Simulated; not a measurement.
# SiO2: response to strain, part 2 of 2

SiO2 is deformed so: equal xx and yy strain of -3 %. What stress and forces result, by LAPW, PAW and all-electron datasets made for the crystal?

DFT PBE; a database cell (COD). «Crystal datasets» are all-electron PAW datasets made for this crystal. The steps go on from the part before.

### Step 5. All-electron PAW on datasets made for the crystal

Input file input.yaml:

```yaml
crystal:
  lattice:
    - [-2.3028285, 2.3028285, 3.744]
    - [2.3028285, -2.3028285, 3.744]
    - [2.3028285, 2.3028285, -3.744]
  atoms:
    - { symbol: Si, position: [0.0, 0.0, 0.0] }
    - { symbol: Si, position: [0.75, 0.25, 0.5] }
    - { symbol: O, position: [0.99838, 0.625, 0.87338] }
    - { symbol: O, position: [0.375, 0.24838, 0.37338] }
    - { symbol: O, position: [0.75162, 0.125, 0.12662] }
    - { symbol: O, position: [0.875, 0.00162, 0.62662] }
kpoints:
  mp_grid: { grid: [7, 7, 7] }
scf:
  occupations: { method: fermi_dirac, width: 0.03 }
hamiltonian:
  xc: pbe
  pseudopotentials: { kind: all_electron, datasets: crystal }
output:
  forces: true
  stress: true
  eigenvalues: true
  efg: { contact_densities: true }
```

Started as:

```console
$ dft run input.yaml --threads 2 --pin off --max-ram 6144MiB --backend cpu --events-out ev --progress --plain --runs-dir out
```

The program printed:

```text
hamiltonian.pseudopotentials.datasets: crystal makes datasets for this crystal and solves the spheres of its atoms anew in each pass: cutoff 580.0 eV, the density's 2900.0 eV; for an error of 0.50 meV an atom under PBE, 3.0 meV for the cell; an energy difference from a run of another recipe may be off by several times the error for the cell, under r2SCAN by more, where some 0.1 meV an atom stays at smaller errors; O in spheres of 0.836 Å, 6 of its electrons in bands; Si in spheres of 0.751 Å, 4 of its electrons in bands, 8 on its site; only band paths and densities of states list, in semicore columns, the levels of the semicore shells that are solved separately: 2s of Si, 2p of Si
Engine: dft
Pseudopotentials: kind: all_electron
Pseudopotential: Si, paw, valence charge 12, recommended cutoff 580 eV (normal), Koelling and Harmon's equation, gaussian nucleus
Pseudopotential: O, paw, valence charge 6, recommended cutoff 580 eV (normal), Koelling and Harmon's equation, gaussian nucleus
Functional definition: PBE
  parameter kappa = 0.804
  parameter beta = 0.06672455060314922
  exchange = pbe_x(kappa = kappa, mu = beta*pi^2/3)
  correlation = pbe_c(beta = beta)
Crystal: 6 atoms, lattice volume = 79.418 Å³
Basis set: ecut = 580 eV, 2503 PW (Γ), exchange–correlation on 90×90×90 points (8 copies of the dense FFT grid, shifted against one another)
Bands: 22, of which v1, the nominal top of the filled ones, is band 16 counted from 1 (15 counted from 0)
Symmetry: 8 space group operations
Space group: I-42d (ITA 122), of the structure as read, at distance tolerance 4.3e-5 Å
k-points: 40 of 343 (time reversal used)
Non-local potential: Si, projectors of the file, l = 0: 1, l = 1: 1
Non-local potential: O, projectors of the file, l = 0: 1, l = 1: 1
PAW form: soft (Blöchl's): semilocal exchange-correlation on the pseudo side does not see the compensation charge
PAW one-centre angular grid: Si, 110 points (default); XC on its mesh's 1799 points in the sphere
PAW one-centre angular grid: O, 110 points (default); XC on its mesh's 1885 points in the sphere
Initial density: superposition of atomic densities (neutral atoms: chi_scale 0, normalization atom)
Initial wavefunctions: pseudopotential atomic-orbital guess
Functional: x = pbe(κ = 0.804, μ = 0.2195149727645171), c = pbe(β = 0.06672455060314922)
iter 1 solved again at ethr=6.89e-2 eV; its pass at ethr=1.00e-1 eV (dr2=2.21e1 eV) is discarded
SCF iter   1: F=—  HF=-23990.746526 eV  |F-HF|=—  |Δ(HF+E_count)|=         —  Δρ=1.80e-1  dr2=2.15e1  ethr=6.89e-2  ⟨swp⟩=2.0  Hψ=5157  notcnv=0
preconditioner: auto → none  [insulator: Δε(μ)=8.407 eV  Ē_g=19.128 eV  σ=0.030 eV  W_gap=1.00  n_scr=14 (ndim 8)  ℏωp=23.6 eV  f_vac=0.069  D(μ)=0.00/eV (n_scr^D=0)  ε∞_Penn≈2.5]
iter 2 solved again at ethr=6.63e-3 eV; its pass at ethr=6.72e-2 eV (dr2=2.12e0 eV) is discarded
SCF iter   2: F=—  HF=-23985.059531 eV  |F-HF|=—  |Δ(HF+E_count)|=    5.69e0  Δρ=8.10e-2  dr2=2.17e0  ethr=6.63e-3  ⟨swp⟩=2.9  Hψ=4401  notcnv=0  defer=7
SCF iter   3: F=—  HF=-23984.476434 eV  |F-HF|=—  |Δ(HF+E_count)|=   5.83e-1  Δρ=2.10e-2  dr2=1.69e-1  ethr=6.63e-3  ⟨swp⟩=3.0  Hψ=2213  notcnv=0  defer=1
SCF iter   4: F=—  HF=-23984.503180 eV  |F-HF|=—  |Δ(HF+E_count)|=   2.67e-2  Δρ=2.30e-3  dr2=3.07e-3  ethr=5.29e-4  ⟨swp⟩=4.1  Hψ=2051  notcnv=0  defer=12
SCF iter   5: F=—  HF=-23984.505660 eV  |F-HF|=—  |Δ(HF+E_count)|=   2.48e-3  Δρ=4.59e-4  dr2=1.02e-4  ethr=9.59e-6  ⟨swp⟩=4.6  Hψ=2550  notcnv=0  defer=27
SCF iter   6: F=—  HF=-23984.505716 eV  |F-HF|=—  |Δ(HF+E_count)|=   5.60e-5  Δρ=1.33e-4  dr2=4.34e-6  ethr=3.18e-7  ⟨swp⟩=3.3  Hψ=2584  notcnv=0  defer=9
SCF iter   7: F=—  HF=-23984.505732 eV  |F-HF|=—  |Δ(HF+E_count)|=   1.57e-5  Δρ=1.80e-5  dr2=1.54e-7  ethr=1.36e-8  ⟨swp⟩=3.2  Hψ=1618  notcnv=0  defer=4
SCF iter   8: F=-23984.505732 eV  HF=-23984.505732 eV  |F-HF|=4.93e-9  |Δ(HF+E_count)|=   5.39e-8  Δρ=4.53e-6  dr2=1.03e-8  ethr=4.82e-10  ⟨swp⟩=3.1  Hψ=2023  notcnv=0  defer=5
SCF 1 converged in 8 iterations: F = -23984.505729 eV  dr2 = 1.03e-8
  Residual-converged pass: ⟨swp⟩=3.0  Hψ=1976  notcnv=0  max |occ|·‖R‖ = 6.6e-6 eV (tolerance 6.7e-6 eV)  dr2=1.03e-8  dr2_onsite=3.82e-9  max |Δocc| = 0.0e0
SCF converged after 8 iterations
Free energy (F): -23984.505729 eV
Harris-Foulkes:  -23984.505729 eV  (|F-HF|=4.93e-9)
Internal energy: -23984.505729 eV  (E = F + TS)
E sigma→0 (E₀):  -23984.505729 eV
Past the cutoff: the bands carry plane waves up to 1.75 times it, of which those up to 1.5 times it add -0.000103 eV an atom, each by itself; the spheres take 0.000122 eV an atom off the energy for waves past 1.75 times it
By the cutoff:   a pressure is off by up to 0.006 GPa (1.2 times the spheres' own share and the shells' term, over an atom's volume, and 0.004 GPa: a bound that held against runs at twice the plane waves)
Past the cutoffs: a stress includes 0.0001 GPa for waves and charges beyond them, in addition to the slope of what the spheres take
In the spheres:  the bands' charges fall short by 3.9e-7 e at most (sound up to 1e-3), those of shells solved beside the bands by 2.0e-7 e (sound up to 5e-4)
Fermi energy:    5.590176 eV
--- Per-component energies (eV) ---
  The terms above E_closure are by the made datasets' own strengths, without shells solved beside the bands.
--- Forces (eV/Å), atoms counted from 1 ---
  atom   1  Si     0.00000000    -0.00000000    -0.00000000
  atom   2  Si     0.00000000     0.00000000     0.00000000
  atom   3  O     -0.00000000     1.02490748     0.00000000
  atom   4  O      1.02490748     0.00000000     0.00000000
  atom   5  O      0.00000000    -1.02490748     0.00000000
  atom   6  O     -1.02490748    -0.00000000    -0.00000000
  max |Σ_I F_I| component: 2.22e-16 eV/Å
--- Stress (GPa, compression-positive) ---
       16.288558       0.000000       0.000000
        0.000000      16.288558       0.000000
       -0.000000       0.000000      13.268721
  P = ⅓ Tr σ = 15.2819 GPa (152.819 kbar)
  It holds what live shells' own plane waves past their cutoff add
--- PAW observables at the nuclei: V_zz in 10²¹ V/m², potentials from the cell's mean, atoms counted from 1 ---
  atom   1  Si V_zz =    -1.013073   η = 0.0000   by run symmetry: allowed
            electrostatic potential = -1354.944621 V   contact ρ = 12810.643153 e/Å³
  atom   2  Si V_zz =    -1.013073   η = 0.0000   by run symmetry: allowed
            electrostatic potential = -1354.944621 V   contact ρ = 12810.643153 e/Å³
  atom   3  O  V_zz =    +7.879001   η = 0.3408   by run symmetry: allowed
            electrostatic potential = -618.857976 V   contact ρ = 2154.142541 e/Å³
  atom   4  O  V_zz =    +7.879001   η = 0.3408   by run symmetry: allowed
            electrostatic potential = -618.857976 V   contact ρ = 2154.142536 e/Å³
  atom   5  O  V_zz =    +7.879001   η = 0.3408   by run symmetry: allowed
            electrostatic potential = -618.857976 V   contact ρ = 2154.142541 e/Å³
  atom   6  O  V_zz =    +7.879001   η = 0.3408   by run symmetry: allowed
            electrostatic potential = -618.857976 V   contact ρ = 2154.142536 e/Å³
--- Band table (eV; the first three rows and the last of 40) ---
  k-point 0: bands = ["-17.0644", "-14.8376", "-14.7207", "-14.7207", "-6.6038", "-3.0417", "-3.0417", "-2.8666", "-0.2243", "0.0657", "0.9072", "0.9079", "0.9079", "1.2731", "2.3540", "2.3540", "8.7388", "11.2344", "13.9828", "13.9828"]
  k-point 1: bands = ["-16.9670", "-14.8768", "-14.8353", "-14.7415", "-6.4046", "-3.2669", "-2.9473", "-2.7003", "-0.3177", "0.1701", "0.6059", "0.8175", "0.9297", "1.3878", "2.3043", "2.3221", "9.2345", "11.5954", "13.4981", "13.9072"]
  k-point 2: bands = ["-16.6876", "-15.2539", "-14.8561", "-14.7899", "-5.8683", "-3.7168", "-2.7045", "-2.4852", "-0.5118", "0.0972", "0.3571", "0.5456", "1.0574", "1.5668", "2.1999", "2.2319", "10.4249", "12.4420", "12.9527", "13.3600"]
  k-point 39: bands = ["-16.1432", "-16.0449", "-14.7777", "-14.7532", "-4.6580", "-4.4391", "-2.4645", "-2.4015", "-0.4448", "-0.1736", "0.1453", "0.5762", "0.7392", "0.9303", "2.1891", "2.2466", "11.7945", "11.8461", "12.2406", "12.4605"]
```

Run time: 14 s. Hardware: 2 threads of Intel Xeon Platinum 8488C (Sapphire Rapids), shared host; peak memory 1 GiB.

This run gives: pressure 15.28 GPa; gap on the k mesh 6.38 eV (an odd mesh misses the zone boundary); largest force 1.025 eV/Å; Vzz Si1 -1.01 (η = 0.00), O3 7.88 (η = 0.34) (10²¹ V/m²).

### Step 6. Side by side

Stress (GPa, compression positive):

```
          method     xx     yy     zz    yz    xz    xy
            LAPW  16.29  16.29  13.27  0.00  0.00  0.00
             PAW  16.29  16.29  13.29  0.00  0.00  0.00
crystal datasets  16.29  16.29  13.27  0.00  0.00  0.00
```

Forces (eV/Å):

```
atom  LAPW x  LAPW y  LAPW z   PAW x   PAW y  PAW z  crystal datasets x  crystal datasets y  crystal datasets z
 Si1   0.000   0.000   0.000   0.000   0.000  0.000               0.000               0.000               0.000
 Si2   0.000   0.000   0.000   0.000   0.000  0.000               0.000               0.000               0.000
  O3   0.000   1.025   0.000   0.000   1.024  0.000               0.000               1.025               0.000
  O4   1.025   0.000   0.000   1.024   0.000  0.000               1.025               0.000               0.000
  O5   0.000  -1.025   0.000   0.000  -1.024  0.000               0.000              -1.025               0.000
  O6  -1.025   0.000   0.000  -1.024   0.000  0.000              -1.025               0.000               0.000
```

| method | pressure (GPa) | gap on the k mesh (eV) | largest force (eV/Å) | Vzz Si1 (10²¹ V/m²) | Vzz O3 (10²¹ V/m²) | SCF cycles, all passes |
| --- | --- | --- | --- | --- | --- | --- |
| LAPW | 15.28 | 6.38 | 1.025 | – | – | 8 |
| PAW | 15.29 | 6.38 | 1.024 | -1.02 | 8.10 | 6 |
| crystal datasets | 15.28 | 6.38 | 1.025 | -1.01 | 7.88 | 8 |

### Step 7. Summary of results

The summary covers parts 1 to 2.

```
                                 quantity                                              value
                                 pressure  LAPW 15.28, PAW 15.29, crystal datasets 15.28 GPa
largest shear or deviatoric stress (LAPW)                                           2.01 GPa
```

**Reading.** The largest part of the stress beyond the pressure is 2.01 GPa in size, in the zz component; the atoms are carried along and not relaxed. No run of the undeformed cell stands beside it, so the pressure holds what the given cell had before the change. PAW: stress within 0.02 GPa of LAPW, forces within 1 meV/Å. Crystal datasets: stress within 0.01 GPa of LAPW, forces within 1 meV/Å.
